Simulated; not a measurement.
**TiHMe3 (C3H10Ti): a short trajectory**

Aim: follow TiHMe3 (C3H10Ti) for 15 steps with a Nosé-Hoover thermostat (700 K) and see how far bonds stretch and how energy moves between motion and potential.

Computed with an electronic-structure code, Gaussian basis. Level: revPBE/6-31G* with D3(BJ) with three-body dispersion.

## Step 1: The relaxed structure

An earlier PBE0-D4/def2-SVP relaxation fixed the geometry.

14 atoms, charge 0, spin multiplicity 1.

Atoms are counted from 1 here; the program's logs count them from 0.

Bond lengths: Ti1–H2 1.714 Å, Ti1–C3 2.040 Å, Ti1–C7 2.042 Å, Ti1–C11 2.040 Å, C3–H4 1.107 Å, C3–H5 1.103 Å, C3–H6 1.103 Å, C7–H8 1.106 Å, C7–H9 1.103 Å, C7–H10 1.104 Å, C11–H12 1.103 Å, C11–H13 1.107 Å, C11–H14 1.103 Å. Angles: H2–Ti1–C3 108.6°, H2–Ti1–C7 108.1°, H2–Ti1–C11 108.4°, C3–Ti1–C7 110.4°, C3–Ti1–C11 111.2°, C7–Ti1–C11 110.1°, Ti1–C3–H4 104.6°, Ti1–C3–H5 112.6°, Ti1–C3–H6 111.5°, H4–C3–H5 109.1°, H4–C3–H6 109.1°, H5–C3–H6 109.7°, Ti1–C7–H8 105.9°, Ti1–C7–H9 112.5°, Ti1–C7–H10 110.4°, H8–C7–H9 109.2°, H8–C7–H10 109.1°, H9–C7–H10 109.6° and more.

## Step 2: The run

Input file in.yaml:

```yaml
crystal:
  periodic: [false, false, false]
  atoms:
    - {symbol: Ti, position_ang: [0.016584, 0.002472, 0.482011]}
    - {symbol: H, position_ang: [0.043246, 0.034746, 2.195121]}
    - {symbol: C, position_ang: [1.938768, 0.068057, -0.198648]}
    - {symbol: H, position_ang: [2.543558, 0.317807, 0.694848]}
    - {symbol: H, position_ang: [2.090256, 0.845295, -0.966432]}
    - {symbol: H, position_ang: [2.262975, -0.910774, -0.591112]}
    - {symbol: C, position_ang: [-1.025329, 1.634398, -0.167700]}
    - {symbol: H, position_ang: [-1.746943, 1.872773, 0.636354]}
    - {symbol: H, position_ang: [-1.575728, 1.439645, -1.103536]}
    - {symbol: H, position_ang: [-0.346643, 2.492973, -0.309335]}
    - {symbol: C, position_ang: [-0.919502, -1.709533, -0.113936]}
    - {symbol: H, position_ang: [-1.948478, -1.499362, -0.452461]}
    - {symbol: H, position_ang: [-0.960966, -2.337042, 0.797530]}
    - {symbol: H, position_ang: [-0.371789, -2.251443, -0.902724]}
basis:
  gaussian: {orbitals: "6-31G*"}
magnetization: {spin_polarized: true, initial_magnetization: 0}
hamiltonian: {xc: {name: revPBE}, dispersion: d3bjatm}
md: {timestep: 1 fs, n_steps: 15, ensemble: nvt_nose_hoover, temperature: 700, initial_velocities: maxwell_boltzmann, seed: 216}
scf: {omitted_lower_state_checks: [starts]}
```

Command:

```bash
dft run in.yaml --threads 4 --pin off --events-out ev --progress --plain --max-ram 3916MiB
```

Log:

```text
Functional definition: revPBE
  name "revPBE"
  cite "Zhang & Yang, Phys. Rev. Lett. 80, 890 (1998) doi:10.1103/PhysRevLett.80.890"
  cite "Perdew, Burke & Ernzerhof, Phys. Rev. Lett. 77, 3865 (1996) doi:10.1103/PhysRevLett.77.3865"
  parameter kappa = 1.245
  parameter beta = 0.06672455060314922
  exchange = pbe_x(kappa = kappa, mu = beta*pi^2/3)
  correlation = pbe_c(beta = beta)
these checks for a lower state are left out or cut short: starts
1359 factors; their error is unknown
mean field evaluation 1: about -26363.4185 eV, gradient 6.4e1 eV
mean field evaluation 2: about -26006.9887 eV, gradient 2.9e2 eV
mean field evaluation 4: about -26370.3263 eV, gradient 5.4e1 eV
mean field evaluation 8: about -26382.9869 eV, gradient 2.5e-1 eV
mean field evaluation 16: about -26382.9186 eV, gradient 1.1e-3 eV
mean field -26382.91860666 eV, -969.5543758102 hartree, gradient 1.4e-5 eV, S^2 0.000000; 0 other end points of the search recorded, 0 dependent functions left out
the calculation of the forces begins
reference -26382.91872043 eV, -969.5543799911 hartree; 25, 25 occupied and 76, 76 virtual orbitals, 1359 factors
md step     0: t =     0.00 fs  T =   700.0 K  F+E_penalty+E_count = -26383.58332606 eV  E_kin = 1.085784 eV  conserved = -26382.49754206 eV  (32 SCF iters)
these checks for a lower state are left out or cut short: starts, cluster_reference, orbital_swaps, neighbouring_geometries, increment
1359 factors; their error is unknown
mean field -26382.79290886 eV, -969.5497565013 hartree, gradient 2.1e-5 eV, S^2 0.000000; 0 other end points of the search recorded, 0 dependent functions left out
the calculation of the forces begins
reference -26382.79302276 eV, -969.5497606872 hartree; 25, 25 occupied and 76, 76 virtual orbitals, 1359 factors
md step     1: t =     1.00 fs  T =   624.9 K  F+E_penalty+E_count = -26383.45832324 eV  E_kin = 0.969226 eV  conserved = -26382.48909969 eV  (32 SCF iters, 3 dispersion substeps)
these checks for a lower state are left out or cut short: starts, cluster_reference, orbital_swaps, neighbouring_geometries, increment
1359 factors; their error is unknown
mean field evaluation 32: about -26382.5621 eV, gradient 7.1e-4 eV
mean field -26382.56210450 eV, -969.5412745974 hartree, gradient 1.7e-5 eV, S^2 0.000000; 0 other end points of the search recorded, 0 dependent functions left out
the calculation of the forces begins
reference -26382.56221858 eV, -969.5412787897 hartree; 25, 25 occupied and 76, 76 virtual orbitals, 1359 factors
md step     2: t =     2.00 fs  T =   486.8 K  F+E_penalty+E_count = -26383.22793249 eV  E_kin = 0.755050 eV  conserved = -26382.47290633 eV  (34 SCF iters, 3 dispersion substeps)
these checks for a lower state are left out or cut short: starts, cluster_reference, orbital_swaps, neighbouring_geometries, increment
1359 factors; their error is unknown
mean field -26382.46023368 eV, -969.5375309138 hartree, gradient 1.6e-5 eV, S^2 0.000000; 0 other end points of the search recorded, 0 dependent functions left out
the calculation of the forces begins
reference -26382.46034795 eV, -969.5375351134 hartree; 25, 25 occupied and 76, 76 virtual orbitals, 1359 factors
md step     3: t =     3.00 fs  T =   422.5 K  F+E_penalty+E_count = -26383.12602204 eV  E_kin = 0.655307 eV  conserved = -26382.47079781 eV  (35 SCF iters, 3 dispersion substeps)
these checks for a lower state are left out or cut short: starts, cluster_reference, orbital_swaps, neighbouring_geometries, increment
1359 factors; their error is unknown
mean field -26382.52402540 eV, -969.5398752165 hartree, gradient 1.7e-5 eV, S^2 0.000000; 0 other end points of the search recorded, 0 dependent functions left out
the calculation of the forces begins
reference -26382.52413986 eV, -969.5398794228 hartree; 25, 25 occupied and 76, 76 virtual orbitals, 1359 factors
md step     4: t =     4.00 fs  T =   456.2 K  F+E_penalty+E_count = -26383.18932727 eV  E_kin = 0.707681 eV  conserved = -26382.48183906 eV  (35 SCF iters, 3 dispersion substeps)
these checks for a lower state are left out or cut short: starts, cluster_reference, orbital_swaps, neighbouring_geometries, increment
1359 factors; their error is unknown
mean field -26382.59536809 eV, -969.5424970121 hartree, gradient 1.8e-5 eV, S^2 0.000000; 0 other end points of the search recorded, 0 dependent functions left out
the calculation of the forces begins
reference -26382.59548268 eV, -969.5425012232 hartree; 25, 25 occupied and 76, 76 virtual orbitals, 1359 factors
md step     5: t =     5.00 fs  T =   497.3 K  F+E_penalty+E_count = -26383.26002930 eV  E_kin = 0.771351 eV  conserved = -26382.48904162 eV  (35 SCF iters, 3 dispersion substeps)
these checks for a lower state are left out or cut short: starts, cluster_reference, orbital_swaps, neighbouring_geometries, increment
1359 factors; their error is unknown
mean field -26382.55564178 eV, -969.5410370969 hartree, gradient 1.8e-5 eV, S^2 0.000000; 0 other end points of the search recorded, 0 dependent functions left out
the calculation of the forces begins
reference -26382.55575643 eV, -969.5410413101 hartree; 25, 25 occupied and 76, 76 virtual orbitals, 1359 factors
md step     6: t =     6.00 fs  T =   472.1 K  F+E_penalty+E_count = -26383.21983335 eV  E_kin = 0.732275 eV  conserved = -26382.48814017 eV  (35 SCF iters, 3 dispersion substeps)
these checks for a lower state are left out or cut short: starts, cluster_reference, orbital_swaps, neighbouring_geometries, increment
1359 factors; their error is unknown
mean field evaluation 64: about -26382.4877 eV, gradient 2.9e-2 eV
mean field -26382.41529552 eV, -969.5358794670 hartree, gradient 1.9e-5 eV, S^2 0.000000; 0 other end points of the search recorded, 0 dependent functions left out
the calculation of the forces begins
reference -26382.41541015 eV, -969.5358836795 hartree; 25, 25 occupied and 76, 76 virtual orbitals, 1359 factors
md step     7: t =     7.00 fs  T =   386.6 K  F+E_penalty+E_count = -26383.07921688 eV  E_kin = 0.599734 eV  conserved = -26382.48030205 eV  (35 SCF iters, 3 dispersion substeps)
these checks for a lower state are left out or cut short: starts, cluster_reference, orbital_swaps, neighbouring_geometries, increment
1359 factors; their error is unknown
mean field -26382.29801004 eV, -969.5315693052 hartree, gradient 1.6e-5 eV, S^2 0.000000; 0 other end points of the search recorded, 0 dependent functions left out
the calculation of the forces begins
reference -26382.29812457 eV, -969.5315735141 hartree; 25, 25 occupied and 76, 76 virtual orbitals, 1359 factors
md step     8: t =     8.00 fs  T =   317.4 K  F+E_penalty+E_count = -26382.96156954 eV  E_kin = 0.492344 eV  conserved = -26382.47028714 eV  (35 SCF iters, 3 dispersion substeps)
these checks for a lower state are left out or cut short: starts, cluster_reference, orbital_swaps, neighbouring_geometries, increment
1359 factors; their error is unknown
mean field -26382.34630088 eV, -969.5333439609 hartree, gradient 1.4e-5 eV, S^2 0.000000; 0 other end points of the search recorded, 0 dependent functions left out
the calculation of the forces begins
reference -26382.34641524 eV, -969.5333481635 hartree; 25, 25 occupied and 76, 76 virtual orbitals, 1359 factors
md step     9: t =     9.00 fs  T =   346.9 K  F+E_penalty+E_count = -26383.00914453 eV  E_kin = 0.538010 eV  conserved = -26382.47248169 eV  (35 SCF iters, 3 dispersion substeps)
these checks for a lower state are left out or cut short: starts, cluster_reference, orbital_swaps, neighbouring_geometries, increment
1359 factors; their error is unknown
mean field -26382.52424889 eV, -969.5398834295 hartree, gradient 1.4e-5 eV, S^2 0.000000; 0 other end points of the search recorded, 0 dependent functions left out
the calculation of the forces begins
reference -26382.52436301 eV, -969.5398876233 hartree; 25, 25 occupied and 76, 76 virtual orbitals, 1359 factors
md step    10: t =    10.00 fs  T =   451.8 K  F+E_penalty+E_count = -26383.18610647 eV  E_kin = 0.700781 eV  conserved = -26382.48707862 eV  (34 SCF iters, 3 dispersion substeps)
these checks for a lower state are left out or cut short: starts, cluster_reference, orbital_swaps, neighbouring_geometries, increment
1359 factors; their error is unknown
mean field evaluation 96: about -26382.6228 eV, gradient 1.5e-5 eV
mean field -26382.62279559 eV, -969.5435049538 hartree, gradient 1.5e-5 eV, S^2 0.000000; 0 other end points of the search recorded, 0 dependent functions left out
the calculation of the forces begins
reference -26382.62290943 eV, -969.5435091376 hartree; 25, 25 occupied and 76, 76 virtual orbitals, 1359 factors
md step    11: t =    11.00 fs  T =   509.1 K  F+E_penalty+E_count = -26383.28366134 eV  E_kin = 0.789709 eV  conserved = -26382.49624640 eV  (35 SCF iters, 3 dispersion substeps)
these checks for a lower state are left out or cut short: starts, cluster_reference, orbital_swaps, neighbouring_geometries, increment
1359 factors; their error is unknown
mean field -26382.51233470 eV, -969.5394455912 hartree, gradient 1.6e-5 eV, S^2 0.000000; 0 other end points of the search recorded, 0 dependent functions left out
the calculation of the forces begins
reference -26382.51244829 eV, -969.5394497653 hartree; 25, 25 occupied and 76, 76 virtual orbitals, 1359 factors
md step    12: t =    12.00 fs  T =   442.2 K  F+E_penalty+E_count = -26383.17235621 eV  E_kin = 0.685974 eV  conserved = -26382.48925438 eV  (35 SCF iters, 3 dispersion substeps)
these checks for a lower state are left out or cut short: starts, cluster_reference, orbital_swaps, neighbouring_geometries, increment
1359 factors; their error is unknown
mean field -26382.30394666 eV, -969.5317874719 hartree, gradient 1.6e-5 eV, S^2 0.000000; 0 other end points of the search recorded, 0 dependent functions left out
the calculation of the forces begins
reference -26382.30406003 eV, -969.5317916383 hartree; 25, 25 occupied and 76, 76 virtual orbitals, 1359 factors
md step    13: t =    13.00 fs  T =   318.1 K  F+E_penalty+E_count = -26382.96323460 eV  E_kin = 0.493422 eV  conserved = -26382.47319057 eV  (35 SCF iters, 3 dispersion substeps)
these checks for a lower state are left out or cut short: starts, cluster_reference, orbital_swaps, neighbouring_geometries, increment
1359 factors; their error is unknown
mean field -26382.23014487 eV, -969.5290753060 hartree, gradient 1.3e-5 eV, S^2 0.000000; 0 other end points of the search recorded, 0 dependent functions left out
the calculation of the forces begins
reference -26382.23025811 eV, -969.5290794678 hartree; 25, 25 occupied and 76, 76 virtual orbitals, 1359 factors
md step    14: t =    14.00 fs  T =   272.1 K  F+E_penalty+E_count = -26382.88866073 eV  E_kin = 0.422030 eV  conserved = -26382.47045167 eV  (35 SCF iters, 3 dispersion substeps)
these checks for a lower state are left out or cut short: starts, cluster_reference, orbital_swaps, neighbouring_geometries, increment
1359 factors; their error is unknown
mean field -26382.33279769 eV, -969.5328477278 hartree, gradient 1.4e-5 eV, S^2 0.000000; 0 other end points of the search recorded, 0 dependent functions left out
the calculation of the forces begins
reference -26382.33291088 eV, -969.5328518875 hartree; 25, 25 occupied and 76, 76 virtual orbitals, 1359 factors
these checks for a lower state are left out or cut short: starts
1359 factors; their error is unknown
mean field -26382.33279769 eV, -969.5328477278 hartree, gradient 1.4e-5 eV, S^2 0.000000; 0 other end points of the search recorded, 0 dependent functions left out
the calculation of the forces begins
reference -26382.33291088 eV, -969.5328518875 hartree; 25, 25 occupied and 76, 76 virtual orbitals, 1359 factors
md step    15: t =    15.00 fs  T =   330.0 K  F+E_penalty+E_count = -26382.99047966 eV  E_kin = 0.511865 eV  conserved = -26382.48294542 eV  (17 SCF iters, 3 dispersion substeps)
Total energy: -26382.99059285 eV, -969.5570212539 hartree
Atom 0 at     0.017405    -0.004515     0.452963 Å, force     0.673931    -0.606368     0.059168 eV/Å
Atom 1 at     0.285818     0.291938     2.186913 Å, force    -0.247738    -0.126518    -0.255112 eV/Å
Atom 2 at     2.011202     0.117732    -0.200931 Å, force     0.323351     0.118253    -1.036705 eV/Å
Atom 3 at     2.253581     0.538889     0.798016 Å, force     0.277595     0.207937     0.186281 eV/Å
Atom 4 at     2.252195     0.911899    -0.995150 Å, force    -0.363830    -0.753291     0.873750 eV/Å
Atom 5 at     2.712541    -0.754660    -0.371846 Å, force    -0.753070     0.467928     0.119754 eV/Å
Atom 6 at    -1.045795     1.564301    -0.165423 Å, force     1.490812     1.902487    -2.177714 eV/Å
Atom 7 at    -1.652904     1.667946     0.720706 Å, force    -1.181366     0.244234     0.526067 eV/Å
Atom 8 at    -1.453768     1.968280    -1.189967 Å, force     0.279720    -0.924201     1.915197 eV/Å
Atom 9 at    -0.141539     2.265791     0.068288 Å, force    -0.779277    -0.603513    -0.257197 eV/Å
Atom 10 at    -1.039456    -1.726317    -0.050446 Å, force     0.929052     1.087018    -0.331032 eV/Å
Atom 11 at    -2.035012    -1.583264    -0.425755 Å, force    -0.977230     0.297009    -0.368297 eV/Å
Atom 12 at    -1.057873    -2.469690     0.713151 Å, force     0.102964    -1.006890     1.048475 eV/Å
Atom 13 at    -0.402427    -2.057394    -0.883172 Å, force     0.225087    -0.304084    -0.302635 eV/Å
Dipole moment:    -0.056397     0.050202    -0.244776 e Å
Checks for a lower state left out: starts
```

Wall time 39 s (4 threads of Arm Neoverse V1, shared host).

## Step 3: Frames and traces

Step by step, with energies from the first frame:

| time (fs) | T (K) | potential (meV) | conserved (meV) | C7–H9 (Å) |
| --- | --- | --- | --- | --- |
| 0.0 | 700 | 0.0 | 0.00 | 1.103 |
| 1.0 | 625 | 125.0 | 8.44 | 1.142 |
| 2.0 | 487 | 355.4 | 24.64 | 1.171 |
| 3.0 | 422 | 457.3 | 26.74 | 1.183 |
| 4.0 | 456 | 394.0 | 15.70 | 1.173 |
| 5.0 | 497 | 323.3 | 8.50 | 1.146 |
| 6.0 | 472 | 363.5 | 9.40 | 1.106 |
| 7.0 | 387 | 504.1 | 17.24 | 1.066 |
| 8.0 | 317 | 621.8 | 27.26 | 1.040 |
| 9.0 | 347 | 574.2 | 25.06 | 1.040 |
| 10.0 | 452 | 397.2 | 10.46 | 1.067 |
| 11.0 | 509 | 299.7 | 1.30 | 1.109 |
| 12.0 | 442 | 411.0 | 8.29 | 1.150 |
| 13.0 | 318 | 620.1 | 24.35 | 1.179 |
| 14.0 | 272 | 694.7 | 27.09 | 1.188 |
| 15.0 | 330 | 592.8 | 14.60 | 1.174 |

Positions (Å) and forces (eV/Å) at 15.0 fs:

```xyz
14

Ti    0.017   -0.005    0.453    0.674   -0.606    0.059
H     0.286    0.292    2.187   -0.248   -0.127   -0.255
C     2.011    0.118   -0.201    0.323    0.118   -1.037
H     2.254    0.539    0.798    0.278    0.208    0.186
H     2.252    0.912   -0.995   -0.364   -0.753    0.874
H     2.713   -0.755   -0.372   -0.753    0.468    0.120
C    -1.046    1.564   -0.165    1.491    1.902   -2.178
H    -1.653    1.668    0.721   -1.181    0.244    0.526
H    -1.454    1.968   -1.190    0.280   -0.924    1.915
H    -0.142    2.266    0.068   -0.779   -0.604   -0.257
C    -1.039   -1.726   -0.050    0.929    1.087   -0.331
H    -2.035   -1.583   -0.426   -0.977    0.297   -0.368
H    -1.058   -2.470    0.713    0.103   -1.007    1.048
H    -0.402   -2.057   -0.883    0.225   -0.304   -0.303
```

## Step 4: Summary of results

| quantity | value |
| --- | --- |
| length | 15 steps of 1.0 fs |
| temperature, first and last frame | 700, 330 K |
| temperature, second half | mean 373 K, from 272 to 509 K |
| swing of the potential | 695 meV |
| largest change of the conserved energy | 27.26 meV |
| range of C7–H9 | 1.040 to 1.188 Å |

In words: The temperature starts at 700 K and ranges from 272 to 700 K; in so small a system it swings widely. The conserved energy moves by 27.26 meV, 3.9 % of the potential's swing. C7–H9 swings most, by 0.15 Å; no bond breaks. A run of 15 fs gives no averages.
